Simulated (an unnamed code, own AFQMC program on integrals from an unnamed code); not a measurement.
# AuSi+ (triplet): AFQMC on the coupled-cluster ladder at distance Au1–Si2 = 2.292 Å, def2-SVP

How near does AFQMC come to the top of the ladder for AuSi+ (triplet)?

Program: unnamed code, Gaussian basis, and an in-house AFQMC program on its integrals; all values are calculated. Level of theory: def2-SVP, frozen cores. These are calculated values, not measurements.

Plan: PBE (unrestricted); r2SCAN (unrestricted); PBE0 (unrestricted); B3LYP (unrestricted); wB97M-V (unrestricted); B2PLYP (unrestricted); CCSD(T) on UHF; Phaseless AFQMC, CISD trial on UHF; Phaseless AFQMC, single-determinant trial on UHF; Free-projection AFQMC, CISD trial on UHF.

## Step 1: The system

The geometry derives from a PBE0/def2-TZVP stationary point (not a proven minimum). One bond is set to the value named and the two fragments are kept rigid. No spin-orbit coupling is included. Elements past krypton take def2 core potentials.

2 atoms, charge 1, spin multiplicity 3.

Atoms are counted from 1 here; the program's logs count them from 0.

Bond lengths: Au1–Si2 2.292 Å.

## Step 2: PBE (unrestricted)

in.yaml reads:

```yaml
crystal:
  periodic: [false, false, false]
  atoms:
    - {symbol: Au, position_ang: [0.000000, 0.000000, 0.000000]}
    - {symbol: Si, position_ang: [0.000000, 0.000000, 2.291800]}
basis:
  gaussian: {orbitals: def2-SVP}
total_charge: 1
magnetization: {spin_polarized: true, initial_magnetization: 2}
hamiltonian: {xc: {name: PBE}}
output: {orbitals: {seedname: orbitals}}
```

The run is started by

```sh
dft run in.yaml --threads 1 --pin off --events-out ev --progress --plain --max-ram 1382MiB
```

Log:

```text
Functional definition: PBE
  name "PBE"
  cite "Perdew, Burke & Ernzerhof, Phys. Rev. Lett. 77, 3865 (1996) doi:10.1103/PhysRevLett.77.3865"
  parent pbe
  parameter kappa = 0.804
  parameter beta = 0.06672455060314922
  exchange = pbe_x(kappa = kappa, mu = beta*pi^2/3)
  correlation = pbe_c(beta = beta)
516 factors; their error is unknown
mean field evaluation 1: about -11545.4775 eV, gradient 4.1e1 eV
mean field evaluation 2: about -11290.2938 eV, gradient 2.0e2 eV
mean field evaluation 4: about -11554.3140 eV, gradient 1.4e1 eV
mean field evaluation 8: about -11555.3279 eV, gradient 9.1e-2 eV
mean field evaluation 16: about -11555.2254 eV, gradient 2.7e0 eV
mean field evaluation 32: about -11551.0664 eV, gradient 1.7e1 eV
mean field evaluation 64: about -11551.0664 eV, gradient 1.7e1 eV
mean field -11555.32800282 eV, -424.6504716211 hartree, gradient 3.7e-5 eV, S^2 2.004821; 10 other end points of the search recorded, 0 dependent functions left out
reference -11555.32804148 eV, -424.6504730419 hartree; 17, 15 occupied and 33, 35 virtual orbitals, 516 factors
Total energy: -11555.32804148 eV, -424.6504730419 hartree
```

Wall time 3.5 s (1 thread of Intel Xeon 6975P-C (Granite Rapids), shared host).

From the report: ⟨S²⟩ of the determinant 2.005 (pure triplet: 2.00).

## Step 3: r2SCAN (unrestricted)

in.yaml: that of step 2 with these lines changed.

```diff
@@ -9,3 +9,2 @@
 magnetization: {spin_polarized: true, initial_magnetization: 2}
-hamiltonian: {xc: {name: PBE}}
-output: {orbitals: {seedname: orbitals}}
+hamiltonian: {xc: {name: r2SCAN}}
```

Launched as before.

Log:

```text
Functional definition: r2SCAN
  name "r2SCAN"
  cite "Furness, Kaplan, Ning, Perdew & Sun, J. Phys. Chem. Lett. 11, 8208 (2020) doi:10.1021/acs.jpclett.0c02405"
  cite "Furness, Kaplan, Ning, Perdew & Sun, J. Phys. Chem. Lett. 11, 9248 (2020) doi:10.1021/acs.jpclett.0c03077"
  parent r2scan
  parameter k0 = 0.174
  parameter k1 = 0.065
  parameter a1 = 4.9479
  exchange = r2scan_x(k0 = k0, k1 = k1, a1 = a1)
  correlation = r2scan_c
516 factors; their error is unknown
mean field evaluation 1: about -11549.5025 eV, gradient 4.0e1 eV
mean field evaluation 2: about -11323.3938 eV, gradient 1.8e2 eV
mean field evaluation 4: about -11558.1405 eV, gradient 1.3e1 eV
mean field evaluation 8: about -11558.9617 eV, gradient 1.1e-1 eV
mean field evaluation 16: about -11558.9618 eV, gradient 2.6e-5 eV
mean field -11558.96182704 eV, -424.7840121981 hartree, gradient 2.4e-5 eV, S^2 2.011831; 1 other end points of the search recorded, 0 dependent functions left out
reference -11558.96184199 eV, -424.7840127475 hartree; 17, 15 occupied and 33, 35 virtual orbitals, 516 factors
Total energy: -11558.96184199 eV, -424.7840127475 hartree
```

Wall time 2.5 s (1 thread of Intel Xeon 6975P-C (Granite Rapids), shared host).

From the report: ⟨S²⟩ of the determinant 2.012 (pure triplet: 2.00).

## Step 4: PBE0 (unrestricted)

in.yaml: that of step 3 with these lines changed.

```diff
@@ -9,2 +9,3 @@
 magnetization: {spin_polarized: true, initial_magnetization: 2}
-hamiltonian: {xc: {name: r2SCAN}}
+hamiltonian: {xc: {name: PBE0}}
+output: {orbitals: {seedname: orbitals}}
```

The command is unchanged.

Log:

```text
Functional definition: PBE0
  name "PBE0"
  cite "Adamo & Barone, J. Chem. Phys. 110, 6158 (1999) doi:10.1063/1.478522"
  cite "Perdew, Burke & Ernzerhof, Phys. Rev. Lett. 77, 3865 (1996) doi:10.1103/PhysRevLett.77.3865"
  parent pbe
  parameter a = 0.25
  parameter kappa = 0.804
  parameter beta = 0.06672455060314922
  exchange = (1 - a)*pbe_x(kappa = kappa, mu = beta*pi^2/3) + a*exact_x
  correlation = pbe_c(beta = beta)
492 factors; integrals over basis functions are off by at most 5.4e-4 eV
mean field evaluation 1: about -11545.9684 eV, gradient 3.8e1 eV
mean field evaluation 2: about -11383.7191 eV, gradient 1.6e2 eV
mean field evaluation 4: about -11554.4009 eV, gradient 8.4e0 eV
mean field evaluation 8: about -11554.7197 eV, gradient 7.6e-2 eV
mean field evaluation 16: about -11554.7198 eV, gradient 7.9e-5 eV
mean field -11554.71983634 eV, -424.6281219152 hartree, gradient 7.8e-5 eV, S^2 2.010258; 0 other end points of the search recorded, 0 dependent functions left out
reference -11554.71986583 eV, -424.6281229988 hartree; 17, 15 occupied and 33, 35 virtual orbitals, 492 factors
Total energy: -11554.71986583 eV, -424.6281229988 hartree
```

It took 1.1 s on 1 thread of Intel Xeon 6975P-C (Granite Rapids), shared host.

From the report: ⟨S²⟩ of the determinant 2.010 (pure triplet: 2.00).

## Step 5: B3LYP (unrestricted)

in.yaml: that of step 4 with these lines changed.

```diff
@@ -9,3 +9,2 @@
 magnetization: {spin_polarized: true, initial_magnetization: 2}
-hamiltonian: {xc: {name: PBE0}}
-output: {orbitals: {seedname: orbitals}}
+hamiltonian: {xc: {name: B3LYP}}
```

Launched as before.

Log (excerpt; [...] marks lines left out):

```text
Functional definition: B3LYP
  name "B3LYP"
  cite "Stephens, Devlin, Chabalowski & Frisch, J. Phys. Chem. 98, 11623 (1994) doi:10.1021/j100096a001"
  cite "Becke, Phys. Rev. A 38, 3098 (1988) doi:10.1103/PhysRevA.38.3098"
  cite "Lee, Yang & Parr, Phys. Rev. B 37, 785 (1988) doi:10.1103/PhysRevB.37.785"
  cite "Vosko, Wilk & Nusair, Can. J. Phys. 58, 1200 (1980) doi:10.1139/p80-159"
[...]
492 factors; integrals over basis functions are off by at most 5.4e-4 eV
[...]
mean field -11560.00991287 eV, -424.8225286420 hartree, gradient 4.6e-5 eV, S^2 2.006726; 2 other end points of the search recorded, 0 dependent functions left out
reference -11560.01010606 eV, -424.8225357415 hartree; 17, 15 occupied and 33, 35 virtual orbitals, 492 factors
Total energy: -11560.01010606 eV, -424.8225357415 hartree
```

Run time: 1.8 s. Hardware: 1 thread of Intel Xeon 6975P-C (Granite Rapids), shared host.

From the report: ⟨S²⟩ of the determinant 2.007 (pure triplet: 2.00).

## Step 6: wB97M-V (unrestricted)

in.yaml: that of step 5 with these lines changed.

```diff
@@ -9,2 +9,3 @@
 magnetization: {spin_polarized: true, initial_magnetization: 2}
-hamiltonian: {xc: {name: B3LYP}}
+hamiltonian: {xc: {name: wB97M-V}}
+output: {orbitals: {seedname: orbitals}}
```

Same command.

Log (excerpt; [...] marks lines left out):

```text
Functional definition: wB97M-V
  name "wB97M-V"
  cite "Mardirossian & Head-Gordon, J. Chem. Phys. 144, 214110 (2016) doi:10.1063/1.4952647"
  cite "Becke, J. Chem. Phys. 107, 8554 (1997) doi:10.1063/1.475007"
  cite "Vydrov & Van Voorhis, J. Chem. Phys. 133, 244103 (2010) doi:10.1063/1.3521275"
  # Of w^i u^j: cxij and so on, Table III.
[...]
  gx(w, u) = 1 - cx + cx01*u + cx10*w
  gss(w, u) = css00 + css04*u^4 + css10*w + css20*w^2 + css43*w^4*u^3
  gos(w, u) = cos00 + cos10*w + (cos20 + cos21*u)*w^2 + (cos60 + cos61*u)*w^6
[...]
      + integral(e_c_pw_mod_opposite_spin*gos(b97_w_opposite, b97_u_opposite)) + vv10(b, c)
492 factors; integrals over basis functions are off by at most 5.4e-4 eV
151 factors; integrals over basis functions are off by at most 3.6e-5 eV
[...]
mean field -11555.34107418 eV, -424.6509519847 hartree, gradient 3.5e-5 eV, S^2 2.011950; 0 other end points of the search recorded, 0 dependent functions left out
reference -11555.34111356 eV, -424.6509534316 hartree; 17, 15 occupied and 33, 35 virtual orbitals, 492 factors
Total energy: -11555.34111356 eV, -424.6509534316 hartree
```

Run time: 4.7 s. Hardware: 1 thread of Intel Xeon 6975P-C (Granite Rapids), shared host; peak memory 0.26 GiB.

From the report: ⟨S²⟩ of the determinant 2.012 (pure triplet: 2.00).

## Step 7: B2PLYP (unrestricted)

in.yaml: that of step 6 with these lines changed.

```diff
@@ -9,3 +9,3 @@
 magnetization: {spin_polarized: true, initial_magnetization: 2}
-hamiltonian: {xc: {name: wB97M-V}}
-output: {orbitals: {seedname: orbitals}}
+hamiltonian: {xc: {name: B2PLYP}}
+correlation: {electrons: outside_noble_gas}
```

Same command.

Log (excerpt; [...] marks lines left out):

```text
Functional definition: B2PLYP
  name "B2PLYP"
  cite "Grimme, J. Chem. Phys. 124, 034108 (2006) doi:10.1063/1.2148954"
  cite "Becke, Phys. Rev. A 38, 3098 (1988) doi:10.1103/PhysRevA.38.3098"
  cite "Lee, Yang & Parr, Phys. Rev. B 37, 785 (1988) doi:10.1103/PhysRevB.37.785"
[...]
492 factors; integrals over basis functions are off by at most 5.4e-4 eV
[...]
mean field -11545.55401694 eV, -424.2912842648 hartree, gradient 1.3e-6 eV, S^2 2.016604; 0 other end points of the search recorded, 0 dependent functions left out
9 core orbitals not correlated: weight in the atoms' cores, before any rotation towards them, 1.000 or more for the frozen orbitals, at most 0.000 for the correlated occupied ones
reference -11545.55413899 eV, -424.2912887503 hartree; 8, 6 occupied and 33, 35 virtual orbitals, 492 factors
second order -10.16184076 eV of doubles, -0.00000000 eV of singles
Total energy: -11548.29783600 eV, -424.3921177556 hartree
```

Run time: 1.7 s. Hardware: 1 thread of Intel Xeon 6975P-C (Granite Rapids), shared host.

From the report: ⟨S²⟩ of the determinant 2.017 (pure triplet: 2.00).

## Step 8: CCSD(T) on UHF

in.yaml: that of step 7 with these lines changed.

```diff
@@ -9,3 +9,2 @@
 magnetization: {spin_polarized: true, initial_magnetization: 2}
-hamiltonian: {xc: {name: B2PLYP}}
-correlation: {electrons: outside_noble_gas}
+correlation: {method: ccsd_t, electrons: outside_noble_gas, hamiltonian_folder: ham}
```

Launched as before.

Log (excerpt; [...] marks lines left out):

```text
Functional definition: HF
  name "HF"
  cite "Fock, Z. Phys. 61, 126 (1930) doi:10.1007/BF01340294"
  parent pbe
[...]
492 factors; integrals over basis functions are off by at most 5.4e-4 eV
[...]
mean field -11518.88400545 eV, -423.3111794202 hartree, gradient 4.2e-6 eV, S^2 2.031446; 7 other end points of the search recorded, 0 dependent functions left out
determinant -11518.88400545 eV, -423.3111794202 hartree, with singles and doubles -11527.11126384 eV, -423.6135255894 hartree
determinant -11517.11161658 eV, -423.2460453309 hartree, with singles and doubles -11524.74516926 eV, -423.5265732176 hartree
determinant -11516.23204451 eV, -423.2137216533 hartree, with singles and doubles -11524.79614590 eV, -423.5284465744 hartree
determinant -11516.16702331 eV, -423.2113321684 hartree, with singles and doubles -11524.44719932 eV, -423.5156230243 hartree
determinant -11516.16314996 eV, -423.2111898255 hartree, with singles and doubles -11524.43683406 eV, -423.5152421080 hartree
determinant -11515.67277175 eV, -423.1931687586 hartree, with singles and doubles -11523.92167032 eV, -423.4963101895 hartree
determinant -11515.52573568 eV, -423.1877652827 hartree, with singles and doubles -11523.76994649 eV, -423.4907344416 hartree
9 core orbitals not correlated: weight in the atoms' cores, before any rotation towards them, 1.000 or more for the frozen orbitals, at most 0.000 for the correlated occupied ones
reference -11518.88400545 eV, -423.3111794202 hartree; 8, 6 occupied and 33, 35 virtual orbitals, 492 factors
second order -8.16723647 eV of doubles, -0.00000000 eV of singles
cycle   1  -8.22935360 eV  change   -2.1e-3 eV  update   3.3e-3
[...]
cycle   9  -8.23276925 eV  change    3.6e-6 eV  update   8.4e-6
perturbative correction -0.22828058 eV, -0.0083891566 hartree
Total energy: -11527.34505528 eV, -423.6221172665 hartree
```

Run time: 5.5 s. Hardware: 1 thread of Intel Xeon 6975P-C (Granite Rapids), shared host.

From the report: ⟨S²⟩ of the determinant 2.031 (pure triplet: 2.00); correlation -8.4610 eV; T1 0.031; largest double amplitude 0.06.

This run also writes the integrals to the folder ham.

## Step 9: Phaseless AFQMC, CISD trial on UHF

It reads the integrals that the CCSD(T) run on this determinant wrote.

The run is started by

```sh
afqmc ham --method phaseless --trial cisd --walkers 60 --populations 1 --least-time 40 --time-step 0.005 --steps-per-block 50 --equilibration-blocks 40 --max-blocks 300 --target-error 0.00045 --factor-cut 1e-05 --start spin_pure --seed 2553 --release-times 0.24,0.6,1.2,1.8,2.6 --release-step 0.04 --release-every 4 --taylor-order 6
```

Log:

```text
orbitals 41  electrons 8 6  factors 326 of 492
reference energy -423.31117942 Eh
CCSD correlation -0.30254874 Eh in 16 cycles, weight of the determinant in the CISD state 0.8593
energy of the start -423.612848 Eh
 block  time / (1/Eh)  mean weight  energy / Eh
     1     0.250  1.0016  -423.609909
     2     0.500  1.0020  -423.613627
     3     0.750  0.9984  -423.612018
     4     1.000  1.0005  -423.612656
     5     1.250  0.9998  -423.616304
     6     1.500  1.0018  -423.625023
     7     1.750  0.9993  -423.621068
     8     2.000  0.9990  -423.619594
     9     2.250  1.0016  -423.621716
    10     2.500  0.9995  -423.621008
    17     4.250  1.0007  -423.622799
    25     6.250  0.9996  -423.628215
    33     8.250  1.0013  -423.614142
    41    10.250  0.9999  -423.625610
    49    12.250  0.9989  -423.625302
    57    14.250  0.9993  -423.625103
    65    16.250  0.9992  -423.618000
    73    18.250  0.9991  -423.623429
    81    20.250  1.0002  -423.621483
    89    22.250  1.0009  -423.631998
    97    24.250  0.9991  -423.625434
   105    26.250  0.9989  -423.628480
   113    28.250  1.0004  -423.636865
   121    30.250  1.0006  -423.621689
   129    32.250  0.9980  -423.625181
   137    34.250  0.9997  -423.620221
   145    36.250  0.9996  -423.619322
   153    38.250  0.9995  -423.619865
   161    40.250  0.9973  -423.626100
   169    42.250  0.9940  -423.626810
   177    44.250  1.0016  -423.618682
   185    46.250  1.0007  -423.628339
   193    48.250  0.9972  -423.622037
   201    50.250  1.0000  -423.627158
   209    52.250  0.9974  -423.616525
   217    54.250  1.0012  -423.613565
   225    56.250  1.0003  -423.617768
   233    58.250  1.0027  -423.620471
   241    60.250  1.0000  -423.620729
   249    62.250  1.0002  -423.625346
   257    64.250  0.9993  -423.618044
   265    66.250  1.0026  -423.618364
   273    68.250  0.9969  -423.621028
   281    70.250  1.0017  -423.625834
   289    72.250  1.0017  -423.612055
   297    74.250  1.0013  -423.633376
   305    76.250  0.9985  -423.628177
   313    78.250  0.9985  -423.623159
   321    80.250  0.9990  -423.617881
   329    82.250  1.0011  -423.616213
   337    84.250  0.9969  -423.638713
blocks merged  error / Eh  count
     1  0.000320  300
     2  0.000382  150
     4  0.000460  75
     8  0.000504  37
    16  0.000536  18
    32  0.000616  9
released: time / (1/Eh)  energy / Eh  error  mean overlap
  0.24  -423.623155  0.000502  0.9977
  0.60  -423.623106  0.000546  0.9908
  1.20  -423.623099  0.000597  0.9928
  1.80  -423.623866  0.000880  0.9939
  2.60  -423.624493  0.001154  0.9643
energy -423.622971 +/- 0.000536 Eh
```

Energy -11527.3683 ± 0.0146 eV. The run doesn't count as converged. Caveats: constraint bias not in the error; halves of the run differ.

## Step 10: Phaseless AFQMC, single-determinant trial on UHF

It reads the integrals that the CCSD(T) run on this determinant wrote.

The run is started by

```sh
afqmc ham --method phaseless --trial hf --walkers 120 --populations 1 --least-time 40 --time-step 0.005 --steps-per-block 20 --equilibration-blocks 160 --max-blocks 600 --target-error 0.00135 --factor-cut 1e-05 --start spin_pure --seed 2719 --taylor-order 6
```

Log:

```text
orbitals 41  electrons 8 6  factors 326 of 492
reference energy -423.31117942 Eh
CCSD correlation -0.30254874 Eh in 16 cycles, weight of the determinant in the CISD state 0.8593
energy of the start -423.311428 Eh
 block  time / (1/Eh)  mean weight  energy / Eh
     1     0.100  1.0028  -423.398804
     2     0.200  1.0045  -423.461621
     3     0.300  1.0024  -423.491443
     4     0.400  1.0014  -423.542488
     5     0.500  1.0013  -423.527722
     6     0.600  1.0044  -423.531680
     7     0.700  0.9995  -423.551951
     8     0.800  0.9994  -423.565925
     9     0.900  1.0006  -423.577068
    10     1.000  1.0009  -423.574212
    20     2.000  1.0001  -423.621601
    39     3.900  0.9973  -423.589490
    58     5.800  0.9973  -423.593626
    77     7.700  1.0007  -423.604498
    96     9.600  1.0027  -423.628048
   115    11.500  0.9995  -423.654806
   134    13.400  0.9975  -423.620382
   153    15.300  1.0010  -423.621514
   172    17.200  0.9995  -423.657904
   191    19.100  0.9989  -423.599832
   210    21.000  0.9988  -423.639759
   229    22.900  1.0011  -423.661017
   248    24.800  0.9974  -423.608781
   267    26.700  0.9986  -423.611876
   286    28.600  0.9993  -423.647729
   305    30.500  1.0017  -423.648909
   324    32.400  1.0012  -423.638629
   343    34.300  0.9976  -423.615996
   362    36.200  0.9974  -423.628694
   381    38.100  0.9994  -423.634801
   400    40.000  1.0009  -423.631080
   419    41.900  0.9996  -423.609873
   438    43.800  1.0013  -423.617154
   457    45.700  1.0001  -423.631435
   476    47.600  0.9998  -423.663259
   495    49.500  0.9991  -423.622587
   514    51.400  0.9990  -423.608171
   533    53.300  0.9998  -423.621509
   552    55.200  0.9986  -423.601297
   571    57.100  0.9984  -423.636051
   590    59.000  1.0031  -423.611058
   609    60.900  1.0012  -423.607018
   628    62.800  1.0004  -423.660795
   647    64.700  1.0018  -423.638139
   666    66.600  0.9989  -423.608952
   685    68.500  1.0029  -423.611323
   704    70.400  1.0000  -423.625925
   723    72.300  1.0006  -423.624847
   742    74.200  0.9992  -423.594015
blocks merged  error / Eh  count
     1  0.000881  600
     2  0.001145  300
     4  0.001460  150
     8  0.001835  75
    16  0.002077  37
    32  0.001773  18
    64  0.001683  9
energy -423.627975 +/- 0.002077 Eh
```

Energy -11527.5045 ± 0.0565 eV. Caveats: constraint bias not in the error; error above the target.

## Step 11: Free-projection AFQMC, CISD trial on UHF

It reads the integrals that the CCSD(T) run on this determinant wrote.

The run is started by

```sh
afqmc ham --method free --trial cisd --walkers 60 --time-step 0.03 --max-blocks 80 --target-error 0.00045 --factor-cut 1e-05 --seed 8146 --times 0,0.21,0.42,0.81,1.2,1.8,2.4,3 --taylor-order 8
```

Log:

```text
orbitals 41  electrons 8 6  factors 326 of 492
reference energy -423.31117942 Eh
CCSD correlation -0.30254874 Eh in 16 cycles, weight of the determinant in the CISD state 0.8593
repeat  energy at the last time / Eh  error
    10  -423.623170  0.002843
    20  -423.623459  0.001808
    30  -423.622876  0.001368
    40  -423.624029  0.001247
    50  -423.623254  0.001165
    60  -423.622722  0.001046
    70  -423.622732  0.000968
    80  -423.622705  0.000883
time / (1/Eh)  energy / Eh  error  mean overlap
  0.00  -423.613916  0.000344  1.1644
  0.21  -423.617866  0.000390  1.1622
  0.42  -423.619798  0.000396  1.1615
  0.81  -423.621109  0.000454  1.1668
  1.20  -423.622421  0.000536  1.1650
  1.80  -423.622572  0.000641  1.1641
  2.40  -423.622088  0.000666  1.1886
  3.00  -423.622705  0.000883  1.1920
energy -423.622705 +/- 0.000883 Eh
```

Energy -11527.3610 ± 0.0240 eV. Caveats: remainder of the start not in the error; error above the target.

## Step 12: All levels side by side

On the UHF determinant, counted from CCSD(T) (a yardstick, not exact):

```csv
level,energy (eV),from CCSD(T) (meV),statistical error (meV)
HF,-11518.8840,+8461.0,
MP2,-11527.0512,+293.8,
CCSD,-11527.1168,+228.3,
CCSD(T),-11527.3451,0.0,
"Phaseless AFQMC, single-determinant trial, step 0.005, 120 walkers",-11527.5045,-159.4,56.5
"Free-projection AFQMC, CISD trial, step 0.03, 60 walkers",-11527.3610,-16.0,24.0
```

The functionals' totals stand on their own zeros and serve differences with other points: PBE -11555.328 eV; r2SCAN -11558.962 eV; PBE0 -11554.720 eV; B3LYP -11560.010 eV; wB97M-V -11555.341 eV; B2PLYP -11548.298 eV.

## Step 13: Summary of results

| quantity | value |
| --- | --- |
| Phaseless AFQMC, single-determinant trial on UHF from CCSD(T) | -159.4 ± 56.5 meV |
| Free-projection AFQMC, CISD trial on UHF from CCSD(T) | -16.0 ± 24.0 meV |

**Reading.** Free projection has no constraint; at the last time it gives -16.0 ± 24.0 meV, and from a start that isn't spin pure other spins can mix in. Error bars are statistical and leave out the constraint, the time step and what remains of the start. Au carries a core potential, and spin-orbit coupling is left out.
